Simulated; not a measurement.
# Y3Mg (Fm-3m): convergence test of the k-point mesh

How fine a k-point mesh does Y3Mg (Fm-3m) need? Aim: a convergence test of the k-point mesh, for Y3Mg (Fm-3m), run from a script.

All numbers are computed with an electronic-structure code, driven from Python. Level of theory: DFT r2SCAN, plane waves, PAW.

## (1) The system

Symmetry: Fm-3m, No. 225, cubic system. Conventional cell: a = 7.837 Å, b = 7.837 Å, c = 7.837 Å, α = 90.00°, β = 90.00°, γ = 90.00°. Y (site symmetry m-3m) has 8 Y at 3.39 Å as nearest neighbours. Around Y (site symmetry -43m) lie 4 Y at 3.39 Å and 4 Mg at 3.39 Å. Mg (site symmetry m-3m) is surrounded by 8 Y at 3.39 Å.

The script reads y3mg.cif:

```cif
data_Y3Mg
_cell_length_a 5.541665
_cell_length_b 5.541665
_cell_length_c 5.541665
_cell_angle_alpha 60.00000
_cell_angle_beta 60.00000
_cell_angle_gamma 60.00000
_symmetry_space_group_name_H-M 'P 1'
_symmetry_Int_Tables_number 1
loop_
_symmetry_equiv_pos_as_xyz
'x, y, z'
loop_
_atom_site_label
_atom_site_type_symbol
_atom_site_fract_x
_atom_site_fract_y
_atom_site_fract_z
Y1 Y    0.500000    0.500000    0.500000
Y2 Y    0.250000    0.250000    0.250000
Y3 Y    0.750000    0.750000    0.750000
Mg4 Mg    0.000000    0.000000    0.000000
```

## (2) The code

kconv.py

```python
# -*- coding: utf-8 -*-
import dft as az
from ase.io import read
import pandas as pd


def main():
    atoms = read("y3mg.cif")
    system = az.Crystal.from_ase(atoms)

    model = (
        system.calculation()
        .functional(az.Functional.R2SCAN)
        .occupations("fermi_dirac", width=0.15)
    )

    rows = []
    for value in [(2, 2, 2), (3, 3, 3), (4, 4, 4), (5, 5, 5), (6, 6, 6)]:
        rep = model.kpoints(*value).run().report
        rows.append((value, rep["free_energy_ev"] / len(rep["lattice"]["sites"]), rep["n_iterations"], rep["n_kpoints"]))

    table = pd.DataFrame(rows, columns=["mesh", "F/atom (eV)", "iterations", "k-points"])
    print(table.round(5).to_string(index=False))

    for row in rows[:-1]:
        shift = 1000 * (row[1] - rows[-1][1])
        print(f"{row[0]}: {shift:+.2f} meV/atom" + ("  (within 5 meV)" if abs(shift) < 5 else ""))


if __name__ == "__main__":
    main()
```

## (3) What the engine is handed

The package turns the script's settings into the engine's input (first run):

```yaml
crystal:
  lattice:
    - [5.541665, 0.0, 0.0]
    - [2.7708325000000005, 4.799222669263091, 0.0]
    - [2.7708325000000005, 1.599740889754364, 4.524750525146846]
  atoms:
    - { symbol: "Y", position: [0.5000000000000003, 0.5000000000000001, 0.4999999999999999] }
    - { symbol: "Y", position: [0.25000000000000017, 0.25000000000000006, 0.24999999999999994] }
    - { symbol: "Y", position: [0.7500000000000001, 0.7499999999999999, 0.75] }
    - { symbol: Mg, position: [0.0, 0.0, 0.0] }
kpoints:
  mp_grid:
    grid: [2, 2, 2]
hamiltonian:
  xc: r2scan
scf:
  occupations:
    method: fermi_dirac
    width: 0.15
```

## (4) The run

Started as:

```bash
$ python kconv.py
```

The log of the run:

```text
DeckWarning: basis.ecutwfc = 500 eV, auto-derived from the records' recommended cutoffs: set by Y (their level for a meta-GGA)
     mesh  F/atom (eV)  iterations  k-points
(2, 2, 2)  -3376.24637           8         3
(3, 3, 3)  -3376.38136           7         4
(4, 4, 4)  -3376.38435           7         8
(5, 5, 5)  -3376.38229           7        10
(6, 6, 6)  -3376.38231           7        16
(2, 2, 2): +135.93 meV/atom
(3, 3, 3): +0.94 meV/atom  (within 5 meV)
(4, 4, 4): -2.04 meV/atom  (within 5 meV)
(5, 5, 5): +0.02 meV/atom  (within 5 meV)
```

(Warnings from the package without file and line.)

It took 18 s on 1 thread, shared host.

## (5) What changed from run to run

The engine's inputs for some of the other runs:

Run 2, against run 1:

```diff
@@ -13 +13 @@
-    grid: [2, 2, 2]
+    grid: [3, 3, 3]
```

Run 4, against run 1:

```diff
@@ -13 +13 @@
-    grid: [2, 2, 2]
+    grid: [5, 5, 5]
```

Run 5, against run 1:

```diff
@@ -13 +13 @@
-    grid: [2, 2, 2]
+    grid: [6, 6, 6]
```

Lines on the test bed's own set-up are left out of the output.

A comment line of the script is reworded here; the code is as run.

## (6) The engine's runs

One row for each of the 5 runs:

```
run     k mesh  energy from run 5 (meV/atom)  SCF cycles  CPU time (s)
  1  [2, 2, 2]                        135.93           8           2.9
  2  [3, 3, 3]                          0.94           7           2.4
  3  [4, 4, 4]                         -2.04           7             3
  4  [5, 5, 5]                          0.02           7           3.3
  5  [6, 6, 6]                          0.00           7           4.3
```

Energies are free energies F = E - TS of the smeared occupations. 

## (7) Outcome

| quantity | value |
| --- | --- |
| runs compared | 5 |
| last run but one, from the last | +0.02 meV/atom |
| within 5 meV/atom of the last run from | [3, 3, 3] |

What this shows: From 3×3×3 on it stays within 5 meV an atom of the value at 6×6×6; the first row (2×2×2) is off by 135.9 meV and the last but one by 0.02 meV. This holds for F at a smearing of 0.15 eV; a narrower one needs a denser mesh. It goes up and down, since the sum over k-points isn't variational. The last run costs about 1.5 times the first. Caveats:
- The run is spin-unpolarised.
- A Fermi-Dirac width this large means warm electrons, whose thermal share enters the free energy.
- This cell is a computed structure, which may not be the phase found in nature.
- Shifts are counted from the finest mesh, which is itself no proven limit.
